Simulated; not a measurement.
# ZrSiRu: one candidate of a structure search, part 4 of 4

Where does this trial cell of ZrSiRu go when cell and atoms are let free?

DFT PBE, scalar-relativistic, plane waves, PAW.

## (5) Relaxation on the finer mesh

The end of the coarse run is made exact in the group found at a tolerance of 0.06 Å and reduced to its primitive cell.

The input, input.yaml:

```yaml
crystal:
  lattice:
    - [6.7096988502, 0.0, 0.0]
    - [-3.3548494251, 5.810769656, 0.0]
    - [0.0, 0.0, 3.7025934296]
  atoms:
    - { symbol: Zr, position: [0.5851770967, 0.0, 0.5] }
    - { symbol: Zr, position: [0.4148229033, 0.4148229033, 0.5] }
    - { symbol: Zr, position: [0.0, 0.5851770967, 0.5] }
    - { symbol: Si, position: [0.0, 0.0, 0.5] }
    - { symbol: Si, position: [0.3333333333, 0.6666666667, 0.0] }
    - { symbol: Si, position: [0.6666666667, 0.3333333333, 0.0] }
    - { symbol: Ru, position: [0.2437330519, 0.0, 0.0] }
    - { symbol: Ru, position: [0.7562669481, 0.7562669481, 0.0] }
    - { symbol: Ru, position: [0.0, 0.2437330519, 0.0] }
basis:
  ecutwfc: 420
kpoints:
  mp_grid: { grid: [6, 6, 10] }
hamiltonian:
  xc: pbe
scf:
  occupations: { method: gaussian, width: 0.1 }
output:
  forces: true
  stress: true
  eigenvalues: true
relax:
  adjacent_minimum: "off"
  f_tol: 0.01
  max_steps: 80
  cell: { stress_tol: 0.05 }
```

Launch:

```bash
dft run input.yaml --threads 1 --pin off --max-ram 2560MiB --backend cpu --events-out ev --progress --plain --runs-dir out
```

Standard output:

```text
Warning: RAYON_NUM_THREADS=1 ignored (pool sized by the plan → 1); use --threads N
Engine: dft, x86_64-unknown-linux-gnu
Pseudopotentials: kind: paw
Pseudopotential: Zr, paw, valence charge 12, recommended cutoff 420 eV (normal), Zr.paw
Pseudopotential: Si, paw, valence charge 4, recommended cutoff 420 eV (normal), Si.paw
Pseudopotential: Ru, paw, valence charge 16, recommended cutoff 420 eV (normal), Ru.paw
Functional definition: PBE
  parameter kappa = 0.804
  parameter beta = 0.06672455060314922
  exchange = pbe_x(kappa = kappa, mu = beta*pi^2/3)
  correlation = pbe_c(beta = beta)
Crystal: 9 atoms, lattice volume = 144.359 Å³
Basis set: ecut = 420 eV, 2833 PW (Γ), exchange–correlation on 90×90×50 points (8 copies of the dense FFT grid, shifted against one another)
Bands: 58, of which v1, the nominal top of the filled ones, is band 48 counted from 1 (47 counted from 0)
Symmetry: 12 space group operations
Space group: P-62m (ITA 189), of the structure as read, at distance tolerance 5.2e-5 Å
k-points: 42 of 360 (time reversal used)
Non-local potential: Zr, projectors of the file, l = 0: 3, l = 1: 2, l = 2: 2, l = 3: 2
Non-local potential: Si, projectors of the file, l = 0: 2, l = 1: 2, l = 2: 2
Non-local potential: Ru, projectors of the file, l = 0: 3, l = 1: 2, l = 2: 2, l = 3: 1
PAW form: soft (Blöchl's): semilocal exchange-correlation on the pseudo side does not see the compensation charge
PAW one-centre angular grid: Zr, 590 points (default); XC on 64 Gauss nodes
PAW one-centre angular grid: Si, 110 points (default); XC on 64 Gauss nodes
PAW one-centre angular grid: Ru, 590 points (default); XC on 64 Gauss nodes
Initial density: superposition of atomic densities (neutral atoms: chi_scale 0, normalization atom), corrected by the library's trained network
Initial wavefunctions: pseudopotential atomic-orbital guess
Functional: x = pbe(κ = 0.804, μ = 0.2195149727645171), c = pbe(β = 0.06672455060314922)
SCF iter   1: F=—  HF=-32103.456940 eV  |F-HF|=—  |Δ(HF+E_count)|=         —  Δρ=6.32e-3  dr2=6.42e-2  ethr=1.77e-3  ⟨swp⟩=6.1  Hψ=8318  notcnv=0
preconditioner: auto → Kerker (q_TF=auto, 2.549 Å⁻¹)  [metal: Δε(μ)=0.003 eV  Ē_g=5.098 eV  σ=0.100 eV  W_gap=0.01  n_scr=44 (ndim 8)  ℏωp=21.4 eV  f_vac=0.000  D(μ)=5.43/eV (n_scr^D=44)]
SCF iter   2: F=—  HF=-32103.452734 eV  |F-HF|=—  |Δ(HF+E_count)|=   4.21e-3  Δρ=2.91e-3  dr2=1.49e-2  ethr=6.68e-5  ⟨swp⟩=1.3  Hψ=2829  notcnv=0
SCF iter   3: F=—  HF=-32103.450674 eV  |F-HF|=—  |Δ(HF+E_count)|=   2.06e-3  Δρ=5.29e-4  dr2=7.65e-4  ethr=1.55e-5  ⟨swp⟩=2.0  Hψ=2909  notcnv=0
SCF iter   4: F=—  HF=-32103.450569 eV  |F-HF|=—  |Δ(HF+E_count)|=   1.06e-4  Δρ=1.40e-4  dr2=4.07e-5  ethr=7.97e-7  ⟨swp⟩=2.2  Hψ=3551  notcnv=0
SCF iter   5: F=—  HF=-32103.450570 eV  |F-HF|=—  |Δ(HF+E_count)|=   1.61e-6  Δρ=3.68e-5  dr2=1.75e-6  ethr=4.24e-8  ⟨swp⟩=2.0  Hψ=3936  notcnv=0
SCF iter   6: F=-32103.450570 eV  HF=-32103.450570 eV  |F-HF|=2.10e-8  |Δ(HF+E_count)|=   1.72e-7  Δρ=6.95e-6  dr2=5.58e-8  ethr=1.04e-10  ⟨swp⟩=7.7  Hψ=11117  notcnv=0
SCF 1 converged in 6 iterations: F = -32103.450570 eV  dr2 = 5.58e-8
relax step   1: F+E_penalty+E_count = -32103.45057001 eV  Δ(F+E_penalty+E_count) = +0.000e0 eV  max|allowed force component| = 1.005e-1 eV/Å  Δτ_max = 0.0000 Å  P = +0.011 GPa  Ω = 144.359 Å³  (6 SCF iters, dr2 threshold 1.00e-7 eV, accepted)
Crystal: 9 atoms, lattice volume = 144.235 Å³
Initial density: handed on by an earlier stage of this run
Initial wavefunctions: those handed on with the density
iter 1 solved again at ethr=3.17e-6 eV; its pass at ethr=3.10e-3 eV (dr2=3.05e-3 eV) is discarded
SCF iter   1: F=—  HF=-32103.452174 eV  |F-HF|=—  |Δ(HF+E_count)|=         —  Δρ=1.10e-3  dr2=3.00e-3  ethr=3.17e-6  ⟨swp⟩=2.0  Hψ=10305  notcnv=0
preconditioner: auto → Kerker (q_TF=auto, 2.549 Å⁻¹)  [metal: Δε(μ)=0.018 eV  Ē_g=5.086 eV  σ=0.100 eV  W_gap=0.10  n_scr=44 (ndim 8)  ℏωp=21.4 eV  f_vac=0.000  D(μ)=5.78/eV (n_scr^D=44)]
SCF iter   2: F=—  HF=-32103.451823 eV  |F-HF|=—  |Δ(HF+E_count)|=   3.51e-4  Δρ=5.99e-4  dr2=9.79e-4  ethr=3.13e-6  ⟨swp⟩=1.0  Hψ=2436  notcnv=0
SCF iter   3: F=—  HF=-32103.451630 eV  |F-HF|=—  |Δ(HF+E_count)|=   1.93e-4  Δρ=9.16e-5  dr2=3.71e-5  ethr=1.02e-6  ⟨swp⟩=2.1  Hψ=3235  notcnv=0
SCF iter   4: F=—  HF=-32103.451611 eV  |F-HF|=—  |Δ(HF+E_count)|=   1.92e-5  Δρ=3.39e-5  dr2=1.33e-6  ethr=3.86e-8  ⟨swp⟩=2.0  Hψ=4406  notcnv=0
iter 5 did not close the SCF: its close was put off for the readings that it lacked (scf_convergence_deferred on its scf_iter line)
SCF iter   5: F=-32103.451611 eV  HF=-32103.451611 eV  |F-HF|=1.69e-7  |Δ(HF+E_count)|=   1.61e-7  Δρ=1.05e-5  dr2=2.34e-7  ethr=1.38e-9  ⟨swp⟩=2.0  Hψ=3304  notcnv=0
SCF iter   6: F=-32103.451611 eV  HF=-32103.451611 eV  |F-HF|=8.23e-9  |Δ(HF+E_count)|=   2.08e-8  Δρ=2.63e-6  dr2=1.24e-8  ethr=2.44e-10  ⟨swp⟩=2.2  Hψ=7163  notcnv=0
SCF 2 converged in 6 iterations: F = -32103.451611 eV  dr2 = 1.24e-8
relax step   2: F+E_penalty+E_count = -32103.45161091 eV  Δ(F+E_penalty+E_count) = -1.041e-3 eV  max|allowed force component| = 7.707e-2 eV/Å  Δτ_max = 0.0101 Å  P = +0.182 GPa  Ω = 144.235 Å³  energy of the carried Pulay correction = +3.306e-5 eV  (6 SCF iters, dr2 threshold 8.28e-7 eV, accepted)
Crystal: 9 atoms, lattice volume = 144.362 Å³
iter 1 solved again at ethr=1.40e-6 eV; its pass at ethr=3.10e-3 eV (dr2=1.35e-3 eV) is discarded
SCF iter   1: F=—  HF=-32103.452956 eV  |F-HF|=—  |Δ(HF+E_count)|=         —  Δρ=6.53e-4  dr2=1.39e-3  ethr=1.40e-6  ⟨swp⟩=2.0  Hψ=8553  notcnv=0
preconditioner: auto → Kerker (q_TF=auto, 2.549 Å⁻¹)  [metal: Δε(μ)=0.009 eV  Ē_g=5.080 eV  σ=0.100 eV  W_gap=0.05  n_scr=44 (ndim 8)  ℏωp=21.4 eV  f_vac=0.000  D(μ)=6.01/eV (n_scr^D=44)]
SCF iter   2: F=—  HF=-32103.452783 eV  |F-HF|=—  |Δ(HF+E_count)|=   1.73e-4  Δρ=3.78e-4  dr2=5.67e-4  ethr=1.40e-6  ⟨swp⟩=1.0  Hψ=2436  notcnv=0
SCF iter   3: F=—  HF=-32103.452669 eV  |F-HF|=—  |Δ(HF+E_count)|=   1.14e-4  Δρ=6.48e-5  dr2=5.41e-6  ethr=5.91e-7  ⟨swp⟩=2.0  Hψ=3424  notcnv=0
SCF iter   4: F=—  HF=-32103.452661 eV  |F-HF|=—  |Δ(HF+E_count)|=   8.01e-6  Δρ=2.17e-5  dr2=7.99e-7  ethr=5.64e-9  ⟨swp⟩=2.0  Hψ=4473  notcnv=0
iter 5 did not close the SCF: its close was put off for the readings that it lacked (scf_convergence_deferred on its scf_iter line)
SCF iter   5: F=-32103.452661 eV  HF=-32103.452661 eV  |F-HF|=5.13e-8  |Δ(HF+E_count)|=   1.50e-7  Δρ=6.14e-6  dr2=7.75e-8  ethr=8.33e-10  ⟨swp⟩=2.0  Hψ=3379  notcnv=0
SCF iter   6: F=-32103.452661 eV  HF=-32103.452661 eV  |F-HF|=1.00e-9  |Δ(HF+E_count)|=   8.57e-9  Δρ=1.43e-6  dr2=3.05e-9  ethr=8.08e-11  ⟨swp⟩=2.0  Hψ=7029  notcnv=0
SCF 3 converged in 6 iterations: F = -32103.452661 eV  dr2 = 3.05e-9
relax step   3: F+E_penalty+E_count = -32103.45266085 eV  Δ(F+E_penalty+E_count) = -1.050e-3 eV  max|allowed force component| = 1.320e-2 eV/Å  Δτ_max = 0.0079 Å  P = +0.006 GPa  Ω = 144.362 Å³  energy of the carried Pulay correction = -9.024e-7 eV  (6 SCF iters, dr2 threshold 3.71e-7 eV, accepted)
iter 1 solved again at ethr=2.81e-8 eV; its pass at ethr=3.10e-3 eV (dr2=2.70e-5 eV) is discarded
SCF iter   1: F=—  HF=-32103.452691 eV  |F-HF|=—  |Δ(HF+E_count)|=         —  Δρ=1.06e-4  dr2=2.68e-5  ethr=2.81e-8  ⟨swp⟩=2.0  Hψ=8348  notcnv=0
preconditioner: auto → Kerker (q_TF=auto, 2.549 Å⁻¹)  [metal: Δε(μ)=0.012 eV  Ē_g=5.081 eV  σ=0.100 eV  W_gap=0.07  n_scr=44 (ndim 8)  ℏωp=21.4 eV  f_vac=0.000  D(μ)=5.98/eV (n_scr^D=44)]
SCF iter   2: F=—  HF=-32103.452679 eV  |F-HF|=—  |Δ(HF+E_count)|=   1.27e-5  Δρ=6.21e-5  dr2=1.17e-5  ethr=2.80e-8  ⟨swp⟩=1.0  Hψ=2436  notcnv=0
SCF iter   3: F=—  HF=-32103.452676 eV  |F-HF|=—  |Δ(HF+E_count)|=   2.93e-6  Δρ=8.92e-6  dr2=8.93e-8  ethr=1.22e-8  ⟨swp⟩=2.0  Hψ=3412  notcnv=0
SCF iter   4: F=—  HF=-32103.452682 eV  |F-HF|=—  |Δ(HF+E_count)|=   6.42e-6  Δρ=1.82e-6  dr2=6.64e-9  ethr=9.30e-11  ⟨swp⟩=2.0  Hψ=3558  notcnv=0
iter 5 did not close the SCF: its close was put off for the readings that it lacked (scf_convergence_deferred on its scf_iter line)
SCF iter   5: F=-32103.452682 eV  HF=-32103.452682 eV  |F-HF|=2.47e-10  |Δ(HF+E_count)|=   1.51e-9  Δρ=4.87e-7  dr2=4.54e-10  ethr=6.91e-12  ⟨swp⟩=2.0  Hψ=3441  notcnv=0
SCF iter   6: F=-32103.452682 eV  HF=-32103.452682 eV  |F-HF|=3.64e-11  |Δ(HF+E_count)|=  5.82e-11  Δρ=1.40e-7  dr2=3.60e-11  ethr=1.00e-12  ⟨swp⟩=2.0  Hψ=7047  notcnv=0
SCF 4 converged in 6 iterations: F = -32103.452682 eV  dr2 = 3.60e-11
relax step   4: F+E_penalty+E_count = -32103.45268212 eV  Δ(F+E_penalty+E_count) = -2.127e-5 eV  max|allowed force component| = 1.308e-3 eV/Å  Δτ_max = 0.0008 Å  P = -0.001 GPa  Ω = 144.362 Å³  energy of the carried Pulay correction = -8.496e-7 eV  (6 SCF iters, dr2 threshold 1.09e-8 eV, accepted)
Initial wavefunctions: pseudopotential atomic-orbital guess (no wavefunctions were taken with the density)
iter 1 solved again at ethr=3.28e-7 eV; its pass at ethr=3.10e-3 eV (dr2=3.15e-4 eV) is discarded
SCF iter   1: F=—  HF=-32103.452670 eV  |F-HF|=—  |Δ(HF+E_count)|=         —  Δρ=6.32e-6  dr2=9.34e-9  ethr=3.28e-7  ⟨swp⟩=3.0  Hψ=14142  notcnv=0
eigensolver tolerance schedule: the retry pair's looser diagonalisation over-reported the residual by 33691.27 of it (diagonalisation noise at an unbounded share of the residual, at the tolerance the schedule requests for it); recorded, not acted on — ethr = c·dr2/N_el stays at c = 1.0e-1
preconditioner: auto → Kerker (q_TF=auto, 2.549 Å⁻¹)  [metal: Δε(μ)=0.013 eV  Ē_g=5.081 eV  σ=0.100 eV  W_gap=0.07  n_scr=44 (ndim 8)  ℏωp=21.4 eV  f_vac=0.000  D(μ)=5.98/eV (n_scr^D=44)]
SCF iter   2: F=—  HF=-32103.452666 eV  |F-HF|=—  |Δ(HF+E_count)|=   3.52e-6  Δρ=3.16e-6  dr2=2.20e-9  ethr=9.73e-12  ⟨swp⟩=3.1  Hψ=6434  notcnv=0
SCF iter   3: F=—  HF=-32103.452666 eV  |F-HF|=—  |Δ(HF+E_count)|=   2.66e-9  Δρ=1.00e-6  dr2=2.14e-10  ethr=2.30e-12  ⟨swp⟩=2.5  Hψ=4490  notcnv=0
iter 4 did not close the SCF: its close was put off for the readings that it lacked (scf_convergence_deferred on its scf_iter line)
SCF iter   4: F=-32103.452666 eV  HF=-32103.452666 eV  |F-HF|=7.28e-12  |Δ(HF+E_count)|=  4.80e-10  Δρ=1.67e-7  dr2=1.44e-11  ethr=1.00e-12  ⟨swp⟩=1.0  Hψ=2436  notcnv=0
iter 5 did not close the SCF: its close was put off for the readings that it lacked (scf_convergence_deferred on its scf_iter line)
SCF iter   5: F=-32103.452666 eV  HF=-32103.452666 eV  |F-HF|=7.28e-12  |Δ(HF+E_count)|=    0.00e0  Δρ=3.42e-8  dr2=1.10e-12  ethr=1.00e-12  ⟨swp⟩=1.0  Hψ=2436  notcnv=0
iter 6 did not close the SCF: its close was put off for the readings that it lacked (scf_convergence_deferred on its scf_iter line)
SCF iter   6: F=-32103.452666 eV  HF=-32103.452666 eV  |F-HF|=3.64e-12  |Δ(HF+E_count)|=    0.00e0  Δρ=1.25e-8  dr2=1.74e-13  ethr=1.00e-12  ⟨swp⟩=1.0  Hψ=2436  notcnv=0
iter 7 did not close the SCF: its close was put off for the readings that it lacked (scf_convergence_deferred on its scf_iter line)
SCF iter   7: F=-32103.452666 eV  HF=-32103.452666 eV  |F-HF|=3.64e-12  |Δ(HF+E_count)|=    0.00e0  Δρ=5.13e-9  dr2=2.09e-14  ethr=1.00e-12  ⟨swp⟩=1.0  Hψ=2436  notcnv=0
SCF iter   8: F=-32103.452666 eV  HF=-32103.452666 eV  |F-HF|=3.64e-12  |Δ(HF+E_count)|=  3.64e-12  Δρ=1.95e-9  dr2=2.63e-15  ethr=1.00e-12  ⟨swp⟩=1.4  Hψ=5071  notcnv=0
SCF 5 converged in 8 iterations: F = -32103.452666 eV  dr2 = 2.63e-15
relax step   5: F+E_penalty+E_count = -32103.45266635 eV  Δ(F+E_penalty+E_count) = +1.578e-5 eV  max|allowed force component| = 1.316e-3 eV/Å  Δτ_max = 0.0000 Å  P = -0.001 GPa  Ω = 144.362 Å³  stress off target by 1.79e-2 GPa  SCF on the basis re-selected at this cell (its energy is not comparable with the rows above)  (8 SCF iters)
basis re-selected at this cell: Δ(F+E_penalty+E_count) = +1.578e-5 eV, ΔP = +0.000 GPa vs the last step (what re-selecting the basis moved, of the pressure what is left beyond the Pulay correction that the steps carried, after the strain that the cell walked since its last selection, with what the two solves' SCF thresholds leave and, on support functions, any second-order correction that the steps lacked; it is no measure of the basis error at this ecutwfc). This SCF's stress stands 1.79e-2 GPa from its target on what of the cell is left free (relax.cell.stress_tol is 5.00e-2 GPa) and its largest allowed force component is 1.32e-3 eV/Å (relax.f_tol is 1.00e-2 eV/Å): within both
SCF converged after 8 iterations
Free energy (F): -32103.452666 eV
Harris-Foulkes:  -32103.452666 eV  (|F-HF|=3.64e-12)
Internal energy: -32103.422790 eV  (E = F + TS)
E sigma→0 (E₀):  -32103.437728 eV
Entropy (-TS):   -0.029877 eV (-3.320 meV/atom)
Fermi energy:    16.444181 eV
--- Per-component energies (eV) ---
  E_band       = -561.276382
  E_kinetic    = 2676.279831
  E_local      = -7261.193195  (includes V_loc(G=0)·N_el)
  E_nonlocal   = 1343.483770
  E_hartree    = 2517.887519
  E_xc         = -1230.535190
  E_vxc        = -1441.817115  (∫ρ·V_xc dr)
  E_paw        = -20782.721051  (= ΣΔE_a)
  E_vpaw       = -913.804274  (= ΣTr[D̂ρ^β])
  E_aug_tail   = -0.000438  (compensation charges beyond the density's cutoff)
  E_ewald      = -9366.624034
  E_smearing   = -0.029877  (= −TS)
  E_closure    = 0.000000  (closes the sum)
  Σ components = -32103.452666   (vs F -32103.452666, Δ=0.00e0)
--- Forces (eV/Å), atoms counted from 1 ---
  atom   1  Zr    -0.00015922    -0.00000000     0.00000000
  atom   2  Zr     0.00007961     0.00013789     0.00000000
  atom   3  Zr     0.00007961    -0.00013789    -0.00000000
  atom   4  Si    -0.00000000    -0.00000000    -0.00000000
  atom   5  Si    -0.00000000     0.00000000    -0.00000000
  atom   6  Si    -0.00000000    -0.00000000    -0.00000000
  atom   7  Ru    -0.00131586    -0.00000000     0.00000000
  atom   8  Ru     0.00065793     0.00113957    -0.00000000
  atom   9  Ru     0.00065793    -0.00113957    -0.00000000
  max |Σ_I F_I| component: 1.96e-16 eV/Å
--- Stress (GPa, compression-positive) ---
       -0.009944      -0.000000      -0.000000
       -0.000000      -0.009944       0.000000
        0.000000       0.000000       0.017875
  P = ⅓ Tr σ = -0.0007 GPa (-0.007 kbar)
--- Band table (eV; the first three rows and the last of 42) ---
  k-point 0: bands = ["-55.9986", "-55.9756", "-55.9756", "-32.3948", "-32.3698", "-32.3698", "-26.2528", "-26.0951", "-26.0951", "-25.9827", "-25.9827", "-25.9486", "-25.9147", "-25.8852", "-25.8852", "-10.6344", "-10.5276", "-10.5276", "-10.4369", "-10.4080", "-10.4010", "-10.4010", "-10.3177", "-10.3177", "6.2856", "7.8702", "8.8291", "11.5721", "11.5721", "11.9497", "12.0004", "12.0004", "12.4972", "13.1924", "13.1924", "13.2039", "13.9493", "13.9493", "14.0135", "14.1748", "14.1748", "14.6522", "14.6522", "14.9769", "14.9769", "16.3109", "16.6820", "16.7181", "16.7181", "16.9986", "17.0287", "17.5918", "17.5918", "18.1809", "18.1809", "18.7602", "18.9406", "19.3170"]
  k-point 1: bands = ["-55.9986", "-55.9755", "-55.9755", "-32.3941", "-32.3690", "-32.3690", "-26.2526", "-26.0953", "-26.0953", "-25.9825", "-25.9825", "-25.9485", "-25.9162", "-25.8870", "-25.8870", "-10.6319", "-10.5256", "-10.5256", "-10.4533", "-10.4141", "-10.4141", "-10.4072", "-10.3165", "-10.3165", "6.4032", "7.9243", "8.7751", "11.6691", "11.6691", "11.9144", "12.0956", "12.0956", "12.4787", "13.2332", "13.2345", "13.2345", "13.7375", "13.7375", "13.9723", "14.0278", "14.0278", "14.6145", "14.6145", "15.2313", "15.2313", "15.7778", "16.6640", "16.8560", "16.8560", "17.0831", "17.1293", "17.5827", "17.5827", "18.1868", "18.1868", "18.6535", "19.1185", "19.1185"]
  k-point 2: bands = ["-55.9984", "-55.9754", "-55.9754", "-32.3924", "-32.3668", "-32.3668", "-26.2520", "-26.0957", "-26.0957", "-25.9821", "-25.9821", "-25.9481", "-25.9202", "-25.8916", "-25.8916", "-10.6254", "-10.5204", "-10.5204", "-10.4957", "-10.4481", "-10.4481", "-10.4053", "-10.3135", "-10.3135", "6.7371", "8.0691", "8.6379", "11.8211", "11.9159", "11.9159", "12.3041", "12.3041", "12.3680", "13.2057", "13.2057", "13.3102", "13.5995", "13.5995", "13.7653", "13.7653", "13.8474", "14.6493", "14.6493", "15.1569", "15.4430", "15.4430", "16.2107", "17.1484", "17.2952", "17.2952", "17.3746", "17.4318", "17.4318", "18.1940", "18.1940", "18.2678", "18.7796", "18.7796"]
  k-point 41: bands = ["-55.9978", "-55.9750", "-55.9750", "-32.3742", "-32.3742", "-32.3614", "-26.2498", "-26.0961", "-26.0961", "-25.9827", "-25.9827", "-25.9459", "-25.9344", "-25.9017", "-25.9017", "-10.5670", "-10.5670", "-10.5424", "-10.5256", "-10.5256", "-10.4719", "-10.3844", "-10.3844", "-10.3445", "7.9567", "8.4420", "8.4420", "10.6101", "11.6964", "11.6964", "12.7564", "12.8102", "12.8102", "13.1983", "13.1983", "13.3253", "13.9855", "14.2155", "14.2155", "14.3786", "14.5016", "14.5016", "14.6776", "14.7990", "14.7990", "15.3160", "15.3160", "15.5974", "15.9255", "15.9255", "17.0625", "18.4173", "18.8646", "18.9364", "18.9364", "19.0157", "19.0157", "19.8455"]
--- Relaxed structure (4 steps of the walk, 4 accepted, 1 SCFs on fresh bases) ---
  F+E_penalty+E_count = -32103.45266635 eV   max|allowed force component| = 1.316e-3 eV/Å   (the final SCF, on the basis selected at the relaxed cell)
  cell:  # Å, volume = 144.3618 Å³
    - [6.6987589520437245, 2.0242878016022447e-19, -2.0615362048741727e-19]
    - [-3.3493794760218623, 5.8012954262982905, 1.0307681024370842e-19]
    - [-1.1376114751905616e-19, -1.3735130018567467e-34, 3.714778377434541]
  atoms:
    - { symbol: Zr, position: [0.5853774182326251, 3.109749186049337e-20, 0.49999999999999994] }
    - { symbol: Zr, position: [0.41462258176737465, 0.41462258176737465, 0.49999999999999994] }
    - { symbol: Zr, position: [8.49121071033231e-21, 0.5853774182326251, 0.49999999999999994] }
    - { symbol: Si, position: [2.811664763799158e-20, 3.1097491860493345e-20, 0.49999999999999994] }
    - { symbol: Si, position: [0.33333333333333326, 0.6666666666666666, -3.892998386693384e-35] }
    - { symbol: Si, position: [0.6666666666666666, 0.33333333333333326, -7.222237291452134e-35] }
    - { symbol: Ru, position: [0.24446179284259192, 3.1097491860493333e-20, -2.4435945710852542e-20] }
    - { symbol: Ru, position: [0.7555382071574079, 0.7555382071574079, 1.2217972855426429e-20] }
    - { symbol: Ru, position: [-2.7755575615628914e-17, 0.24446179284259187, 1.2217972855426444e-20] }
```

It took 4 min on 1 thread of Intel Xeon Platinum 8259CL at 2.50GHz (Skylake/Cascade Lake), shared host; peak memory 0.61 GiB.

Step by step:

| step | energy from step 1 (eV/cell) | largest force component (eV/Å) | pressure (GPa) | volume (Å³) |
| --- | --- | --- | --- | --- |
| 1 | 0.0000 | 0.1005 | 0.01 | 144.36 |
| 2 | -0.0010 | 0.0771 | 0.18 | 144.24 |
| 3 | -0.0021 | 0.0132 | 0.01 | 144.36 |
| 4 | -0.0021 | 0.0013 | 0.00 | 144.36 |
| 5 | -0.0021 | 0.0013 | 0.00 | 144.36 |

Step 1 is the start. Step 5 repeats the geometry before it on a plane-wave basis chosen anew for that cell, so its energy need not be comparable with the rows above.

|  | before | after | change |
| --- | --- | --- | --- |
| a (Å) | 6.710 | 6.699 | -0.2 % |
| b (Å) | 6.710 | 6.699 | -0.2 % |
| c (Å) | 3.703 | 3.715 | +0.3 % |
| volume (Å³/atom) | 16.04 | 16.04 | 0.0 % |
| shortest distance (Å) | 2.470 | 2.476 | +0.2 % |
| space group (0.01 Å) | P-62m | P-62m | same |

The run keeps the 12 symmetry operations of the start, so it could not have lowered the symmetry.

## (6) What came out

What follows sums up all 4 parts. Changes of volume or cell count from the first structure of part 1.

| quantity | value |
| --- | --- |
| symmetry at the end (tolerance 0.05 Å) | space group P-62m (No. 189) |
| conventional cell | a = 6.699 Å, b = 6.699 Å, c = 3.715 Å, α = 90.00°, β = 90.00°, γ = 120.00° |
| volume | 16.04 Å³/atom |
| energy over the elements | -0.94 eV/atom |
| gap on the mesh | none (metal) |

What this shows: The space group P-62m (No. 189) is kept, and the volume per atom grows by 1.6 % from the first guess. A negative formation energy is needed for stability but isn't enough; other structures and compounds were not set against it here. No finished test with a distortion of lower symmetry is shown, so the end may be a saddle point. Other magnetic orders were not searched.
